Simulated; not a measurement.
**WS2: Se on a S site**

Aim: put Se on a S site into a supercell of WS2, relax it, and see where its spin, its levels and any extra charge sit.

Program: an electronic-structure code. Level of theory: DFT PBE, scalar-relativistic, plane waves, PAW. These are calculated values, not measurements.

### Step 1. The starting structure

Symmetry: P-6m2, No. 187, hexagonal system. Conventional cell: a = 3.184 Å, b = 3.184 Å, c = 16.951 Å, α = 90.00°, β = 90.00°, γ = 120.00°. W (site symmetry -6m2) has 6 S at 2.41 Å as nearest neighbours. S (site symmetry 3m) has 3 W at 2.41 Å as nearest neighbours.

Coordinates:

```
W S
1.0
     6.36703   11.02802    0.00000
    12.73407    0.00000    0.00000
     1.59176    2.75701  -16.95058
W S
16 32
Direct
  0.66667 0.41667 0.00000
  0.91667 0.41667 0.00000
  0.91667 0.16667 0.00000
  0.16667 0.91667 0.00000
  0.41667 0.91667 0.00000
  0.66667 0.91667 0.00000
  0.91667 0.91667 0.00000
  0.41667 0.66667 0.00000
  0.66667 0.66667 0.00000
  0.91667 0.66667 0.00000
  0.16667 0.41667 0.00000
  0.41667 0.41667 0.00000
  0.16667 0.16667 0.00000
  0.41667 0.16667 0.00000
  0.66667 0.16667 0.00000
  0.16667 0.66667 0.00000
  0.81033 0.58333 0.09200
  0.06033 0.58333 0.09200
  0.06033 0.33333 0.09200
  0.31033 0.08333 0.09200
  0.56033 0.08333 0.09200
  0.81033 0.08333 0.09200
  0.06033 0.08333 0.09200
  0.56033 0.83333 0.09200
  0.81033 0.83333 0.09200
  0.06033 0.83333 0.09200
  0.31033 0.58333 0.09200
  0.56033 0.58333 0.09200
  0.31033 0.33333 0.09200
  0.56033 0.33333 0.09200
  0.81033 0.33333 0.09200
  0.31033 0.83333 0.09200
  0.60633 0.58333 0.90800
  0.85633 0.58333 0.90800
  0.85633 0.33333 0.90800
  0.10633 0.08333 0.90800
  0.35633 0.08333 0.90800
  0.60633 0.08333 0.90800
  0.85633 0.08333 0.90800
  0.35633 0.83333 0.90800
  0.60633 0.83333 0.90800
  0.85633 0.83333 0.90800
  0.10633 0.58333 0.90800
  0.35633 0.58333 0.90800
  0.10633 0.33333 0.90800
  0.35633 0.33333 0.90800
  0.60633 0.33333 0.90800
  0.10633 0.83333 0.90800
```

The runs take a perfect supercell of 48 atoms; the defect goes to fractional position (0.810, 0.583, 0.092).

### Step 2. The perfect supercell

File input.yaml:

```yaml
crystal:
  lattice:
    - [6.367032, 11.028024, 0.0]
    - [12.734065, 0.0, 0.0]
    - [1.591758, 2.757006, -16.950578]
  atoms:
    - { symbol: W, position: [0.666667, 0.416666, 0.0] }
    - { symbol: W, position: [0.916667, 0.416666, 0.0] }
    - { symbol: W, position: [0.916667, 0.166666, 0.0] }
    - { symbol: W, position: [0.166667, 0.916666, 0.0] }
    - { symbol: W, position: [0.416667, 0.916666, 0.0] }
    - { symbol: W, position: [0.666667, 0.916666, 0.0] }
    - { symbol: W, position: [0.916667, 0.916666, 0.0] }
    - { symbol: W, position: [0.416667, 0.666666, 0.0] }
    - { symbol: W, position: [0.666667, 0.666666, 0.0] }
    - { symbol: W, position: [0.916667, 0.666666, 0.0] }
    - { symbol: W, position: [0.166667, 0.416666, 0.0] }
    - { symbol: W, position: [0.416667, 0.416666, 0.0] }
    - { symbol: W, position: [0.166667, 0.166666, 0.0] }
    - { symbol: W, position: [0.416667, 0.166666, 0.0] }
    - { symbol: W, position: [0.666667, 0.166666, 0.0] }
    - { symbol: W, position: [0.166667, 0.666666, 0.0] }
    - { symbol: S, position: [0.810333, 0.583334, 0.092] }
    - { symbol: S, position: [0.060333, 0.583334, 0.092] }
    - { symbol: S, position: [0.060333, 0.333334, 0.092] }
    - { symbol: S, position: [0.310333, 0.083334, 0.092] }
    - { symbol: S, position: [0.560333, 0.083334, 0.092] }
    - { symbol: S, position: [0.810333, 0.083334, 0.092] }
    - { symbol: S, position: [0.060333, 0.083334, 0.092] }
    - { symbol: S, position: [0.560333, 0.833334, 0.092] }
    - { symbol: S, position: [0.810333, 0.833334, 0.092] }
    - { symbol: S, position: [0.060333, 0.833334, 0.092] }
    - { symbol: S, position: [0.310333, 0.583334, 0.092] }
    - { symbol: S, position: [0.560333, 0.583334, 0.092] }
    - { symbol: S, position: [0.310333, 0.333334, 0.092] }
    - { symbol: S, position: [0.560333, 0.333334, 0.092] }
    - { symbol: S, position: [0.810333, 0.333334, 0.092] }
    - { symbol: S, position: [0.310333, 0.833334, 0.092] }
    - { symbol: S, position: [0.606333, 0.583334, 0.908] }
    - { symbol: S, position: [0.856333, 0.583334, 0.908] }
    - { symbol: S, position: [0.856333, 0.333334, 0.908] }
    - { symbol: S, position: [0.106333, 0.083334, 0.908] }
    - { symbol: S, position: [0.356333, 0.083334, 0.908] }
    - { symbol: S, position: [0.606333, 0.083334, 0.908] }
    - { symbol: S, position: [0.856333, 0.083334, 0.908] }
    - { symbol: S, position: [0.356333, 0.833334, 0.908] }
    - { symbol: S, position: [0.606333, 0.833334, 0.908] }
    - { symbol: S, position: [0.856333, 0.833334, 0.908] }
    - { symbol: S, position: [0.106333, 0.583334, 0.908] }
    - { symbol: S, position: [0.356333, 0.583334, 0.908] }
    - { symbol: S, position: [0.106333, 0.333334, 0.908] }
    - { symbol: S, position: [0.356333, 0.333334, 0.908] }
    - { symbol: S, position: [0.606333, 0.333334, 0.908] }
    - { symbol: S, position: [0.106333, 0.833334, 0.908] }
basis:
  ecutwfc: 420
  fft_grid_basis: typed
kpoints:
  mp_grid: { grid: [1, 1, 1] }
hamiltonian:
  xc: pbe
  pseudopotentials: { kind: paw }
scf:
  occupations: { method: gaussian, width: 0.05 }
output:
  forces: true
  stress: false
  eigenvalues: true
  bader: false
  write_density: true
  volumetric_format: npy
```

Command:

```bash
> dft run input.yaml --threads 4 --pin off --max-ram 10240MiB --backend cpu --events-out ev --progress --plain --runs-dir out
```

What it wrote, cut to the lines that bear on the results:

```text
Warning: RAYON_NUM_THREADS=4 ignored (pool sized by the plan → 4); use --threads N
[...]
Pseudopotentials: kind: paw
Pseudopotential: W, paw, valence charge 14, recommended cutoff 420 eV (normal), W.paw
Pseudopotential: S, paw, valence charge 6, recommended cutoff 420 eV (normal), S.paw
Functional definition: PBE
[...]
Crystal: 48 atoms, lattice volume = 2380.396 Å³
Basis set: ecut = 420 eV, 46563 PW (Γ), exchange–correlation on 180×180×240 points (8 copies of the dense FFT grid, shifted against one another)
Bands: 256, of which v1, the nominal top of the filled ones, is band 208 counted from 1 (207 counted from 0)
Symmetry: 32 space group operations
Space group: P-6m2 (ITA 187), of the structure as read, at distance tolerance 1.3e-4 Å
[...]
SCF iter   8: F=-195063.815125 eV  HF=-195063.815125 eV  |F-HF|=2.91e-10  |Δ(HF+E_count)|=   2.90e-8  Δρ=2.11e-7  dr2=6.10e-10  ethr=2.40e-11  ⟨swp⟩=14.0  Hψ=1209  notcnv=0
[...]
SCF converged after 8 iterations
Free energy (F): -195063.815125 eV
[...]
E sigma→0 (E₀):  -195063.815125 eV
Fermi energy:    1.482274 eV
[...]
--- Forces (eV/Å), atoms counted from 1 ---
  atom   1  W      0.00027876    -0.00016094     0.00000000
  atom   2  W      0.00027876    -0.00016094     0.00000000
  atom   3  W      0.00027876    -0.00016094     0.00000000
  atom   4  W      0.00027876    -0.00016094     0.00000000
  atom   5  W      0.00027876    -0.00016094     0.00000000
  atom   6  W      0.00027876    -0.00016094     0.00000000
  atom   7  W      0.00027876    -0.00016094     0.00000000
  atom   8  W      0.00027876    -0.00016094     0.00000000
[...]
--- Band table (eV) ---
[...]
```

It took 9.9 s on 4 threads of Arm Neoverse V2, shared host; peak memory 2.2 GiB.

### Step 3. Relaxing the defect cell


Edit input.yaml of step 2 so:

```diff
@@ -7,3 +7,3 @@
     - { symbol: W, position: [0.666667, 0.416666, 0.0] }
-    - { symbol: W, position: [0.916667, 0.416666, 0.0] }
+    - { symbol: W, position: [0.9195247559, 0.4147683722, 0.000584237], spin: 0.5 }
     - { symbol: W, position: [0.916667, 0.166666, 0.0] }
@@ -14,4 +14,4 @@
     - { symbol: W, position: [0.416667, 0.666666, 0.0] }
-    - { symbol: W, position: [0.666667, 0.666666, 0.0] }
-    - { symbol: W, position: [0.916667, 0.666666, 0.0] }
+    - { symbol: W, position: [0.6672932335, 0.6663818234, -0.0009740155], spin: 0.5 }
+    - { symbol: W, position: [0.9162965291, 0.6663406237, 0.0032414744], spin: 0.5 }
     - { symbol: W, position: [0.166667, 0.416666, 0.0] }
@@ -22,5 +22,5 @@
     - { symbol: W, position: [0.166667, 0.666666, 0.0] }
-    - { symbol: S, position: [0.810333, 0.583334, 0.092] }
-    - { symbol: S, position: [0.060333, 0.583334, 0.092] }
-    - { symbol: S, position: [0.060333, 0.333334, 0.092] }
+    - { symbol: Se, position: [0.8079815852, 0.5847865291, 0.0906790759], spin: 0.5 }
+    - { symbol: S, position: [0.0651529736, 0.5844554357, 0.0868242918] }
+    - { symbol: S, position: [0.0586233897, 0.3352679913, 0.0918583342] }
     - { symbol: S, position: [0.310333, 0.083334, 0.092] }
@@ -29,13 +29,13 @@
     - { symbol: S, position: [0.060333, 0.083334, 0.092] }
-    - { symbol: S, position: [0.560333, 0.833334, 0.092] }
-    - { symbol: S, position: [0.810333, 0.833334, 0.092] }
+    - { symbol: S, position: [0.5612487668, 0.8337005157, 0.0932448611] }
+    - { symbol: S, position: [0.8084013604, 0.8343072975, 0.0907829321] }
     - { symbol: S, position: [0.060333, 0.833334, 0.092] }
     - { symbol: S, position: [0.310333, 0.583334, 0.092] }
-    - { symbol: S, position: [0.560333, 0.583334, 0.092] }
+    - { symbol: S, position: [0.5655498404, 0.5768072787, 0.0916709127] }
     - { symbol: S, position: [0.310333, 0.333334, 0.092] }
     - { symbol: S, position: [0.560333, 0.333334, 0.092] }
-    - { symbol: S, position: [0.810333, 0.333334, 0.092] }
+    - { symbol: S, position: [0.8107503824, 0.3388087538, 0.0941822039] }
     - { symbol: S, position: [0.310333, 0.833334, 0.092] }
     - { symbol: S, position: [0.606333, 0.583334, 0.908] }
-    - { symbol: S, position: [0.856333, 0.583334, 0.908] }
+    - { symbol: S, position: [0.8589793504, 0.5819614071, 0.9093205119] }
     - { symbol: S, position: [0.856333, 0.333334, 0.908] }
@@ -54,2 +54,4 @@
     - { symbol: S, position: [0.106333, 0.833334, 0.908] }
+magnetization:
+  spin_polarized: true
 basis:
@@ -67,5 +69,10 @@
   stress: false
-  eigenvalues: true
+  eigenvalues: false
   bader: false
-  write_density: true
+  write_density: false
   volumetric_format: npy
+  populations: true
+relax:
+  adjacent_minimum: "off"
+  max_steps: 30
+  f_tol: 0.05
```

Command:

```bash
> dft run input.yaml --threads 4 --pin off --max-ram 10240MiB --backend cpu --events-out ev --progress --plain --runs-dir out
```

What it wrote:

```text
settings of this run that can trade accuracy for cost: output.eigenvalues: false. Do not mix this run's numbers with those of runs without the same settings; the input reference describes each key
Warning: RAYON_NUM_THREADS=4 ignored (pool sized by the plan → 4); use --threads N
Engine: dft, aarch64-unknown-linux-gnu
[... 2 set-up lines as earlier in the session ...]
Pseudopotential: Se, paw, valence charge 16, recommended cutoff 420 eV (normal), Se.paw
[... 2 set-up lines as earlier in the session ...]
  parameter kappa = 0.804
  parameter beta = 0.06672455060314922
  exchange = pbe_x(kappa = kappa, mu = beta*pi^2/3)
  correlation = pbe_c(beta = beta)
Crystal: 48 atoms, lattice volume = 2380.396 Å³
Basis set: ecut = 420 eV, 46563 PW (Γ), exchange–correlation on 180×180×240 points (8 copies of the dense FFT grid, shifted against one another)
Bands: 262, of which v1, the nominal top of the filled ones, is band 213 counted from 1 (212 counted from 0)
Symmetry: 1 space group operations
Space group: P1 (ITA 1), of the structure as read, at distance tolerance 1.3e-4 Å
Magnetic group: BNS 1.1 (UNI 1), of the structure as read, at distance tolerance 1.3e-4 Å
k-points: 1
Non-local potential: W, projectors of the file, l = 0: 3, l = 1: 2, l = 2: 2, l = 3: 1
Non-local potential: Se, projectors of the file, l = 0: 2, l = 1: 2, l = 2: 3, l = 3: 1
Non-local potential: S, projectors of the file, l = 0: 2, l = 1: 2, l = 2: 2
PAW form: soft (Blöchl's): semilocal exchange-correlation on the pseudo side does not see the compensation charge
PAW one-centre angular grid: W, 590 points (default); XC on 64 Gauss nodes
PAW one-centre angular grid: Se, 590 points (default); XC on 64 Gauss nodes
PAW one-centre angular grid: S, 110 points (default); XC on 64 Gauss nodes
Initial density: superposition of atomic densities (neutral atoms: chi_scale 0, normalization atom)
Starting moments: Σ|m| = 2 μB on 4 of 48 sites
Initial wavefunctions: pseudopotential atomic-orbital guess
Functional: x = pbe(κ = 0.804, μ = 0.2195149727645171), c = pbe(β = 0.06672455060314922)
SCF iter   1: F=—  HF=-199634.996574 eV  |F-HF|=—  |Δ(HF+E_count)|=         —  Δρ=1.45e-2 (↑1.45e-2 ↓1.40e-2)  dr2=2.14e1  dr2_m=1.04e-1  M=0.000 μB ∫|m|=1.001 μB  β_m=0.30  ethr=3.10e-3  ⟨swp⟩=8.0  Hψ=2440  notcnv=0
Mixer restart at iter 1: flushing history
preconditioner: auto → Resta (q_TF=auto, 2.048 Å⁻¹)  ε∞=3.2  [insulator: Δε(μ)=2.129 eV  Ē_g=8.730 eV  σ=0.050 eV  W_gap=1.00  n_scr=334 (ndim 8)  ℏωp=12.9 eV  f_vac=0.601  D(μ)=0.00/eV (n_scr^D=0)  ε∞_Penn≈3.2  vacuum switching on, ρ_ref=5.5e-3 e/Å³]
spin=Collinear: Resta preconditioning applied to the charge; magnetization (m = ρ↑ − ρ↓) channel mixes plain (no charge-response kernel on spin).
SCF iter   2: F=—  HF=-199630.802232 eV  |F-HF|=—  |Δ(HF+E_count)|=    4.19e0  Δρ=8.90e-3 (↑8.90e-3 ↓8.64e-3)  dr2=7.91e0  dr2_m=5.82e-2  M=0.000 μB ∫|m|=0.839 μB  β_m=0.47  ethr=3.10e-3  ⟨swp⟩=3.0  Hψ=928  notcnv=0  defer=62
SCF iter   3: F=—  HF=-199629.579222 eV  |F-HF|=—  |Δ(HF+E_count)|=    1.22e0  Δρ=3.60e-3 (↑3.45e-3 ↓3.60e-3)  dr2=1.29e0  dr2_m=1.23e-2  M=0.000 μB ∫|m|=0.509 μB  β_m=0.49  ethr=1.86e-3  ⟨swp⟩=3.0  Hψ=808  notcnv=0  defer=62
SCF iter   4: F=—  HF=-199629.649467 eV  |F-HF|=—  |Δ(HF+E_count)|=   7.02e-2  Δρ=1.36e-3 (↑1.36e-3 ↓1.32e-3)  dr2=1.85e-1  dr2_m=3.64e-3  M=0.000 μB ∫|m|=0.344 μB  β_m=0.56  ethr=3.02e-4  ⟨swp⟩=3.0  Hψ=882  notcnv=0  defer=62
SCF iter   5: F=—  HF=-199629.674782 eV  |F-HF|=—  |Δ(HF+E_count)|=         —  Δρ=6.43e-4 (↑5.47e-4 ↓6.43e-4)  dr2=7.01e-2  dr2_m=2.32e-3  M=0.000 μB ∫|m|=0.138 μB  β_m=0.56  ethr=4.33e-5  ⟨swp⟩=2.0  Hψ=799  notcnv=0  defer=62
SCF iter   6: F=—  HF=-199629.674554 eV  |F-HF|=—  |Δ(HF+E_count)|=   2.28e-4  Δρ=3.56e-4 (↑3.26e-4 ↓3.56e-4)  dr2=3.38e-2  dr2_m=4.55e-4  M=0.000 μB ∫|m|=0.078 μB  β_m=0.46  ethr=1.64e-5  ⟨swp⟩=2.0  Hψ=760  notcnv=0  defer=62
[... 109 lines left out ...]
    - { symbol: S, position: [0.06196986520810899, 0.3318654500096806, 0.09257729958186713] }
    - { symbol: S, position: [0.3105468406174767, 0.08334301008249961, 0.09201124251244672] }
    - { symbol: S, position: [0.5603028125110814, 0.0837717997987899, 0.09220502642010925] }
    - { symbol: S, position: [0.8105788728215773, 0.083344808735756, 0.09200754319600772] }
    - { symbol: S, position: [0.06074501267472453, 0.08301643496257398, 0.09192967447116902] }
    - { symbol: S, position: [0.5589248708733903, 0.8349042786244222, 0.09257562274489563] }
    - { symbol: S, position: [0.8103568052400184, 0.8349078158964685, 0.09257686260093008] }
    - { symbol: S, position: [0.060747663050750134, 0.833518992131274, 0.09193022890032403] }
    - { symbol: S, position: [0.310550484072241, 0.5833672732965925, 0.09200195651717044] }
    - { symbol: S, position: [0.5589298198171924, 0.5832914039486179, 0.0925759752659379] }
    - { symbol: S, position: [0.3109275612201798, 0.3331484069738311, 0.09220594889811255] }
    - { symbol: S, position: [0.5603052876271654, 0.33314445571887447, 0.09220179799009189] }
    - { symbol: S, position: [0.8103619647085919, 0.3318650304249946, 0.09257751041743927] }
    - { symbol: S, position: [0.31024069886910427, 0.8335158379623084, 0.09192782201444512] }
    - { symbol: S, position: [0.6070490627783778, 0.5833685317432533, 0.9074030904211675] }
    - { symbol: S, position: [0.8560557805271007, 0.5833512561449353, 0.9100355109059912] }
    - { symbol: S, position: [0.8567294278403886, 0.33368687444065315, 0.907406255265752] }
    - { symbol: S, position: [0.1068577562079415, 0.08342243588050716, 0.9066610782979819] }
    - { symbol: S, position: [0.3569330809089696, 0.08340418034799846, 0.9067364637747626] }
    - { symbol: S, position: [0.6069411887574598, 0.08311082843141654, 0.9069636785409012] }
    - { symbol: S, position: [0.856765002607852, 0.0834096223199452, 0.9067348956635076] }
    - { symbol: S, position: [0.3569634963734567, 0.8333187463130142, 0.9066602993772447] }
    - { symbol: S, position: [0.6070439064753917, 0.8330041068662215, 0.9074086321499953] }
    - { symbol: S, position: [0.8567261514215404, 0.8329990102904916, 0.90740725060977] }
    - { symbol: S, position: [0.10635978156246884, 0.5833636401742577, 0.9074055884774717] }
    - { symbol: S, position: [0.3569365898756117, 0.5832362660614103, 0.9067333545385545] }
    - { symbol: S, position: [0.10636244904078138, 0.3336794788390949, 0.9074091821616889] }
    - { symbol: S, position: [0.3565840828553807, 0.33346628025835773, 0.9069591007568772] }
    - { symbol: S, position: [0.606943171218014, 0.3334739280803297, 0.9069618233166874] }
    - { symbol: S, position: [0.10685902263535754, 0.8333219769008378, 0.9066541177128916] }
--- Löwdin populations: 48 sites ---
  site symbol       q [e]    m [muB]
     0      W     13.5298    -0.0000
     1      W     13.5462     0.0000
     2      W     13.5304     0.0000
     3      W     13.5290    -0.0000
     4      W     13.5304     0.0000
     5      W     13.5298    -0.0000
     6      W     13.5304    -0.0000
     7      W     13.5304     0.0000
     8      W     13.5462     0.0000
     9      W     13.5462     0.0000
    10      W     13.5298    -0.0000
    11      W     13.5292     0.0000
    12      W     13.5304     0.0000
    13      W     13.5292    -0.0000
    14      W     13.5292    -0.0000
    15      W     13.5304    -0.0000
    16     Se     16.0511    -0.0000
    17      S      6.1186    -0.0000
    18      S      6.1186    -0.0000
    19      S      6.1145    -0.0000
    20      S      6.1162     0.0000
    21      S      6.1145     0.0000
    22      S      6.1165    -0.0000
    23      S      6.1186    -0.0000
    24      S      6.1186    -0.0000
    25      S      6.1165     0.0000
    26      S      6.1144     0.0000
    27      S      6.1186    -0.0000
    28      S      6.1162     0.0000
    29      S      6.1162     0.0000
    30      S      6.1186     0.0000
    31      S      6.1165    -0.0000
    32      S      6.1155     0.0000
    33      S      6.1117    -0.0000
    34      S      6.1155     0.0000
    35      S      6.1172    -0.0000
    36      S      6.1159     0.0000
    37      S      6.1159     0.0000
    38      S      6.1159     0.0000
    39      S      6.1172    -0.0000
    40      S      6.1155     0.0000
    41      S      6.1155    -0.0000
    42      S      6.1155     0.0000
    43      S      6.1159     0.0000
    44      S      6.1155     0.0000
    45      S      6.1159     0.0000
    46      S      6.1159     0.0000
    47      S      6.1172     0.0000
  spilling = 0.008960 (of n_electrons = 426.000000)
settings of this run that can trade accuracy for cost: output.eigenvalues: false. Do not mix this run's numbers with those of runs without the same settings; the input reference describes each key
```

Wall time 1.9 min (4 threads of Arm Neoverse V2, shared host); peak memory 3.7 GiB.

```tsv
step	energy from step 1 (eV)	largest force component (eV/Å)
1	0.000	4.302
2	-0.752	0.334
3	-0.781	0.082
4	-0.782	0.005
```

(Continued in part 2 of 3.)
